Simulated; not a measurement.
# CdTe (P3_121): energy and pressure against volume, part 2 of 4

How does CdTe (P3_121) respond to strong compression and slight expansion?

DFT r²SCAN, scalar-relativistic, plane waves, PAW. The steps go on from the part before.

### 3 Volume × 1.04

Input file input.yaml:

```yaml
crystal:
  lattice:
    - [4.625321831, 0.0, 0.0]
    - [-2.3126609155, 4.0056462063, 0.0]
    - [0.0, 0.0, 10.5761913686]
  atoms:
    - { symbol: Cd, position: [0.0, 0.4944847897, 0.6666666667] }
    - { symbol: Cd, position: [0.5055152103, 0.5055152103, 0.0] }
    - { symbol: Cd, position: [0.4944847897, 0.0, 0.3333333333] }
    - { symbol: Te, position: [0.0, 0.4982118267, 0.1666666667] }
    - { symbol: Te, position: [0.5017881733, 0.5017881733, 0.5] }
    - { symbol: Te, position: [0.4982118267, 0.0, 0.8333333333] }
basis:
  ecutwfc: 500
  ecutrho_ratio: 4
kpoints:
  mp_grid: { grid: [8, 8, 4] }
hamiltonian:
  xc: r2scan
scf:
  occupations: { method: gaussian, width: 0.05 }
output:
  forces: true
  stress: true
  eigenvalues: true
relax:
  f_tol: 0.01
  max_steps: 40
  cell: { stress_tol: 0.1, fix: [volume] }
```

Launch:

```console
> dft run input.yaml --threads 4 --pin off --max-ram 10240MiB --backend cpu --events-out ev --progress --plain --runs-dir out
```

What it wrote:

```text
Warning: RAYON_NUM_THREADS=4 ignored (pool sized by the plan → 4); use --threads N
Engine: dft, aarch64-unknown-linux-gnu
Pseudopotentials: kind: paw
Pseudopotential: Cd, paw, valence charge 20, recommended cutoff 500 eV (meta_gga), Cd.paw
Pseudopotential: Te, paw, valence charge 16, recommended cutoff 500 eV (meta_gga), Te.paw
Functional definition: r2SCAN
  parameter k0 = 0.174
  parameter k1 = 0.065
  parameter a1 = 4.9479
  exchange = r2scan_x(k0 = k0, k1 = k1, a1 = a1)
  correlation = r2scan_c
Crystal: 6 atoms, lattice volume = 195.949 Å³
Basis set: ecut = 500 eV, 5013 PW (Γ), exchange–correlation on 144×144×320 points (64 copies of the dense FFT grid, shifted against one another)
Bands: 65, of which v1, the nominal top of the filled ones, is band 54 counted from 1 (53 counted from 0)
Symmetry: 6 space group operations
Space group: P3121 (ITA 152), of the structure as read, at distance tolerance 5.8e-5 Å
k-points: 35 of 256 (time reversal used)
Non-local potential: Cd, projectors of the file, l = 0: 3, l = 1: 2, l = 2: 2, l = 3: 1
Non-local potential: Te, projectors of the file, l = 0: 2, l = 1: 2, l = 2: 2, l = 3: 2
PAW form: soft (Blöchl's): semilocal exchange-correlation on the pseudo side does not see the compensation charge
PAW frozen core: Cd, regenerated for the run's functional (the file was generated under x = pbe(κ = 0.804, μ = 0.2195149727645171), c = pbe(β = 0.06672455060314922))
PAW frozen core: Te, regenerated for the run's functional (the file was generated under x = pbe(κ = 0.804, μ = 0.2195149727645171), c = pbe(β = 0.06672455060314922))
PAW one-centre angular grid: Cd, 590 points (default); XC on 160 Gauss nodes
PAW one-centre angular grid: Te, 590 points (default); XC on 160 Gauss nodes
Initial density: superposition of atomic densities (neutral atoms: chi_scale 0, normalization atom), corrected by the library's trained network
Initial wavefunctions: pseudopotential atomic-orbital guess
Functional: x = r2scan, c = r2scan; τ floored in thin density (d = 2e-4 eV/Å³)
SCF iter   1: F=—  HF=-45791.780731 eV  |F-HF|=—  |Δ(HF+E_count)|=         —  Δρ=4.71e-3  dr2=2.34e-2  dr2_τ=3.14e-2  ethr=1.77e-3  ⟨swp⟩=7.3  Hψ=8819  notcnv=0  defer=42
preconditioner: auto → Resta (q_TF=auto, 2.470 Å⁻¹)  ε∞=3.8  [insulator: Δε(μ)=0.456 eV  Ē_g=11.606 eV  σ=0.050 eV  W_gap=1.00  n_scr=50 (ndim 8)  ℏωp=19.5 eV  f_vac=0.065  D(μ)=0.00/eV (n_scr^D=0)  ε∞_Penn≈3.8]
SCF iter   2: F=—  HF=-45791.798947 eV  |F-HF|=—  |Δ(HF+E_count)|=   1.82e-2  Δρ=2.64e-3  dr2=6.67e-3  dr2_τ=1.20e-3  ethr=2.16e-5  ⟨swp⟩=2.0  Hψ=3790  notcnv=0  defer=165
SCF iter   3: F=—  HF=-45791.802358 eV  |F-HF|=—  |Δ(HF+E_count)|=   3.41e-3  Δρ=4.75e-4  dr2=5.30e-4  dr2_τ=1.01e-5  ethr=6.18e-6  ⟨swp⟩=2.1  Hψ=3460  notcnv=0  defer=165
SCF iter   4: F=—  HF=-45791.802454 eV  |F-HF|=—  |Δ(HF+E_count)|=   9.67e-5  Δρ=1.12e-4  dr2=2.40e-5  dr2_τ=1.09e-6  ethr=4.91e-7  ⟨swp⟩=2.0  Hψ=3055  notcnv=0  defer=165
SCF iter   5: F=—  HF=-45791.802446 eV  |F-HF|=—  |Δ(HF+E_count)|=   8.11e-6  Δρ=4.54e-5  dr2=3.98e-6  dr2_τ=1.51e-7  ethr=2.22e-8  ⟨swp⟩=2.0  Hψ=3580  notcnv=0  defer=165
SCF iter   6: F=—  HF=-45791.802451 eV  |F-HF|=—  |Δ(HF+E_count)|=   4.30e-6  Δρ=7.89e-6  dr2=1.58e-7  dr2_τ=2.32e-9  ethr=3.68e-9  ⟨swp⟩=2.0  Hψ=3055  notcnv=0  defer=165
SCF iter   7: F=-45791.802451 eV  HF=-45791.802451 eV  |F-HF|=2.52e-9  |Δ(HF+E_count)|=   1.91e-7  Δρ=1.58e-6  dr2=5.22e-9  dr2_τ=2.55e-10  ethr=9.26e-11  ⟨swp⟩=11.0  Hψ=10518  notcnv=0
SCF 1 converged in 7 iterations: F = -45791.802451 eV  dr2 = 5.22e-9
relax step   1: F+E_penalty+E_count = -45791.80245082 eV  Δ(F+E_penalty+E_count) = +0.000e0 eV  max|allowed force component| = 6.539e-3 eV/Å  Δτ_max = 0.0000 Å  P = -1.573 GPa  Ω = 195.949 Å³  fix = [volume]  reactions: volume -1.573 GPa  (7 SCF iters, dr2 threshold 1.00e-7 eV, accepted)
Initial density: handed on by an earlier stage of this run
Initial wavefunctions: pseudopotential atomic-orbital guess (no wavefunctions were taken with the density)
iter 1 solved again at ethr=1.77e-7 eV; its pass at ethr=3.10e-3 eV (dr2=1.91e-4 eV) is discarded
SCF iter   1: F=—  HF=-45791.802480 eV  |F-HF|=—  |Δ(HF+E_count)|=         —  Δρ=1.80e-6  dr2=6.99e-9  dr2_τ=2.62e-10  ethr=1.77e-7  ⟨swp⟩=3.9  Hψ=14857  notcnv=0
eigensolver tolerance schedule: the retry pair's looser diagonalisation over-reported the residual by 27377.58 of it (diagonalisation noise at an unbounded share of the residual, at the tolerance the schedule requests for it); recorded, not acted on — ethr = c·dr2/N_el stays at c = 1.0e-1
preconditioner: auto → Resta (q_TF=auto, 2.470 Å⁻¹)  ε∞=3.8  [insulator: Δε(μ)=0.486 eV  Ē_g=11.572 eV  σ=0.050 eV  W_gap=1.00  n_scr=50 (ndim 8)  ℏωp=19.5 eV  f_vac=0.076  D(μ)=0.00/eV (n_scr^D=0)  ε∞_Penn≈3.8]
SCF iter   2: F=—  HF=-45791.802451 eV  |F-HF|=—  |Δ(HF+E_count)|=   2.93e-5  Δρ=1.04e-6  dr2=2.22e-9  dr2_τ=1.55e-10  ethr=6.47e-12  ⟨swp⟩=4.0  Hψ=5972  notcnv=0
SCF iter   3: F=—  HF=-45791.802451 eV  |F-HF|=—  |Δ(HF+E_count)|=   1.25e-9  Δρ=5.13e-7  dr2=5.53e-10  dr2_τ=1.67e-11  ethr=2.05e-12  ⟨swp⟩=2.6  Hψ=3760  notcnv=0
SCF iter   4: F=-45791.802451 eV  HF=-45791.802451 eV  |F-HF|=5.82e-11  |Δ(HF+E_count)|=  4.37e-10  Δρ=2.52e-7  dr2=1.26e-10  dr2_τ=3.15e-12  ethr=1.00e-12  ⟨swp⟩=6.0  Hψ=8306  notcnv=0
SCF 2 converged in 4 iterations: F = -45791.802451 eV  dr2 = 1.26e-10
relax step   2: F+E_penalty+E_count = -45791.80245082 eV  Δ(F+E_penalty+E_count) = -1.652e-9 eV  max|allowed force component| = 6.540e-3 eV/Å  Δτ_max = 0.0000 Å  P = -1.573 GPa  Ω = 195.949 Å³  fix = [volume]  reactions: volume -1.573 GPa  stress off target by 4.78e-2 GPa on what of the cell is left free  SCF on the basis re-selected at this cell (its energy is not comparable with the rows above)  (4 SCF iters)
basis re-selected at this cell: Δ(F+E_penalty+E_count) = -1.652e-9 eV, ΔP = +0.000 GPa vs the last step (what re-selecting the basis moved, of the pressure what is left beyond the Pulay correction that the steps carried, after the strain that the cell walked since its last selection, with what the two solves' SCF thresholds leave and, on support functions, any second-order correction that the steps lacked; it is no measure of the basis error at this ecutwfc). This SCF's stress stands 4.78e-2 GPa from its target on what of the cell is left free (relax.cell.stress_tol is 1.00e-1 GPa) and its largest allowed force component is 6.54e-3 eV/Å (relax.f_tol is 1.00e-2 eV/Å): within both
SCF converged after 4 iterations
Free energy (F): -45791.802451 eV
Harris-Foulkes:  -45791.802451 eV  (|F-HF|=5.82e-11)
Internal energy: -45791.802451 eV  (E = F + TS)
E sigma→0 (E₀):  -45791.802451 eV
Fermi energy:    8.120261 eV
--- Per-component energies (eV) ---
  E_band       = -2420.462940
  E_kinetic    = 2053.921891
  E_local      = -15296.904351  (includes V_loc(G=0)·N_el)
  E_nonlocal   = -826.828523
  E_hartree    = 7754.038521
  E_xc         = -848.374384
  E_vxc        = -1069.508233  (∫ρ·V_xc dr)
  E_paw        = -26379.526299  (= ΣΔE_a)
  E_vpaw       = -2861.503826  (= ΣTr[D̂ρ^β])
  E_aug_tail   = -0.000097  (compensation charges beyond the density's cutoff)
  E_vtau       = 72.283537  (kinetic-family band-sum trace: ∫τ·v_τ [+ j·A + Jᵃ·Aᵃ] dr)
  E_ewald      = -12247.289463
  E_core_change = -0.839746  (= ΣΔE_core)
  E_smearing   = -0.000000  (= −TS)
  E_closure    = -0.000000  (closes the sum)
  Σ components = -45791.802451   (vs F -45791.802451, Δ=0.00e0)
--- Forces (eV/Å), atoms counted from 1 ---
  atom   1  Cd    -0.00327001     0.00566382     0.00000000
  atom   2  Cd    -0.00327001    -0.00566382    -0.00000000
  atom   3  Cd     0.00654001    -0.00000000     0.00000000
  atom   4  Te     0.00033014    -0.00057182     0.00000000
  atom   5  Te     0.00033014     0.00057182    -0.00000000
  atom   6  Te    -0.00066028    -0.00000000     0.00000000
  max |Σ_I F_I| component: 4.55e-18 eV/Å
--- Stress (GPa, compression-positive) ---
       -1.549581       0.000000       0.000000
        0.000000      -1.549581       0.000000
        0.000000       0.000000      -1.621286
  P = ⅓ Tr σ = -1.5735 GPa (-15.735 kbar)
--- Band table (eV; the first three rows and the last of 35) ---
  k-point 0: bands = ["-97.2456", "-97.2456", "-97.2456", "-57.4139", "-57.4139", "-57.4138", "-57.3922", "-57.3922", "-57.3920", "-57.3893", "-57.3893", "-57.3893", "-29.0011", "-29.0011", "-28.9998", "-28.9914", "-28.9913", "-28.9913", "-28.9624", "-28.9624", "-28.9622", "-28.9438", "-28.9431", "-28.9431", "-28.9354", "-28.9346", "-28.9346", "-3.6927", "-3.1004", "-3.1004", "-0.8648", "-0.8648", "-0.7348", "-0.7072", "-0.7072", "-0.6715", "-0.6707", "-0.6481", "-0.6481", "-0.6260", "-0.6214", "-0.6214", "-0.5683", "-0.4622", "-0.4622", "4.0624", "4.0624", "6.0959", "7.3319", "7.3319", "7.3554", "7.3554", "7.5136", "7.8026", "8.3634", "10.7703", "10.7703", "12.3403", "12.3403", "13.1828", "13.1828", "14.2864", "14.5655", "14.7565", "14.7565"]
  k-point 1: bands = ["-97.2456", "-97.2456", "-97.2456", "-57.4139", "-57.4139", "-57.4138", "-57.3922", "-57.3921", "-57.3920", "-57.3893", "-57.3893", "-57.3893", "-29.0014", "-29.0007", "-28.9999", "-28.9914", "-28.9913", "-28.9913", "-28.9625", "-28.9623", "-28.9622", "-28.9438", "-28.9433", "-28.9429", "-28.9353", "-28.9349", "-28.9344", "-3.6451", "-3.3137", "-2.9323", "-0.9077", "-0.8038", "-0.7320", "-0.7176", "-0.7078", "-0.6905", "-0.6680", "-0.6551", "-0.6433", "-0.6353", "-0.6274", "-0.6026", "-0.5631", "-0.5142", "-0.3961", "3.4602", "4.9195", "6.1928", "6.8786", "6.9771", "7.3315", "7.3860", "7.4930", "7.7233", "9.1130", "10.4780", "10.9086", "11.9085", "12.9742", "12.9869", "13.7365", "13.8436", "14.2747", "14.4511", "14.6420"]
  k-point 2: bands = ["-97.2456", "-97.2456", "-97.2456", "-57.4139", "-57.4138", "-57.4138", "-57.3922", "-57.3921", "-57.3921", "-57.3893", "-57.3893", "-57.3893", "-29.0016", "-29.0002", "-29.0002", "-28.9913", "-28.9913", "-28.9913", "-28.9625", "-28.9623", "-28.9623", "-28.9436", "-28.9436", "-28.9429", "-28.9351", "-28.9351", "-28.9343", "-3.5103", "-3.5103", "-2.8680", "-0.9230", "-0.7397", "-0.7397", "-0.7229", "-0.7219", "-0.7219", "-0.6624", "-0.6624", "-0.6415", "-0.6324", "-0.6324", "-0.5955", "-0.5459", "-0.5459", "-0.3620", "3.2379", "5.9212", "5.9212", "6.4700", "6.4700", "7.3281", "7.4411", "7.4411", "7.8772", "9.9219", "9.9219", "10.9583", "11.7481", "13.1494", "13.2484", "13.7639", "13.7639", "14.4435", "14.4435", "14.6009"]
  k-point 34: bands = ["-97.2456", "-97.2456", "-97.2456", "-57.4139", "-57.4139", "-57.4139", "-57.3922", "-57.3921", "-57.3921", "-57.3894", "-57.3894", "-57.3893", "-29.0013", "-29.0011", "-29.0001", "-28.9910", "-28.9910", "-28.9909", "-28.9620", "-28.9620", "-28.9619", "-28.9438", "-28.9434", "-28.9433", "-28.9347", "-28.9345", "-28.9343", "-3.0524", "-3.0155", "-3.0153", "-0.8440", "-0.7162", "-0.7093", "-0.7001", "-0.6800", "-0.6719", "-0.6544", "-0.6227", "-0.6105", "-0.5920", "-0.5899", "-0.5761", "-0.3468", "-0.1630", "-0.1081", "3.2755", "3.9325", "4.6504", "5.2253", "5.4228", "5.4346", "5.7000", "6.5184", "7.3035", "10.4682", "10.6511", "10.9054", "12.3094", "12.4702", "12.6102", "13.5238", "14.0180", "14.9096", "15.0045", "15.5884"]
--- Relaxed structure (1 steps of the walk, 1 accepted, 1 SCFs on fresh bases) ---
  F+E_penalty+E_count = -45791.80245082 eV   max|allowed force component| = 6.540e-3 eV/Å   (the final SCF, on the basis selected at the relaxed cell)
  cell:  # Å, volume = 195.9494 Å³
    - [4.625321830985708, 0.0, 0.0]
    - [-2.312660915492854, 4.005646206312377, 0.0]
    - [0.0, 0.0, 10.5761913686]
  atoms:
    - { symbol: Cd, position: [0.0, 0.4944847897, 0.6666666666666666] }
    - { symbol: Cd, position: [0.5055152103, 0.5055152103, 0.0] }
    - { symbol: Cd, position: [0.4944847897, 0.0, 0.3333333333333333] }
    - { symbol: Te, position: [0.0, 0.4982118267, 0.16666666666666666] }
    - { symbol: Te, position: [0.5017881733, 0.5017881733, 0.5] }
    - { symbol: Te, position: [0.4982118267, 0.0, 0.8333333333333335] }
```

Wall time 34 s (4 threads of Arm Neoverse V2, shared host); peak memory 1.2 GiB.

How the relaxation went:

| step | energy from step 1 (meV/atom) | largest force component (eV/Å) | pressure (GPa) | volume (Å³/atom) |
| --- | --- | --- | --- | --- |
| 1 | 0.0 | 0.007 | -1.57 | 32.658 |
| 2 | 0.0 | 0.007 | -1.57 | 32.658 |

Step 1 is the start. Step 2 repeats the geometry before it on a plane-wave basis chosen anew for the final cell, which leaves the energy as it was. The run keeps the 6 symmetry operations that it found, so it can't reach a distortion that breaks them.

In short: volume 32.658 Å³/atom, pressure -1.57 GPa, mesh gap 0.49 eV.

[end of part 2 of 4]
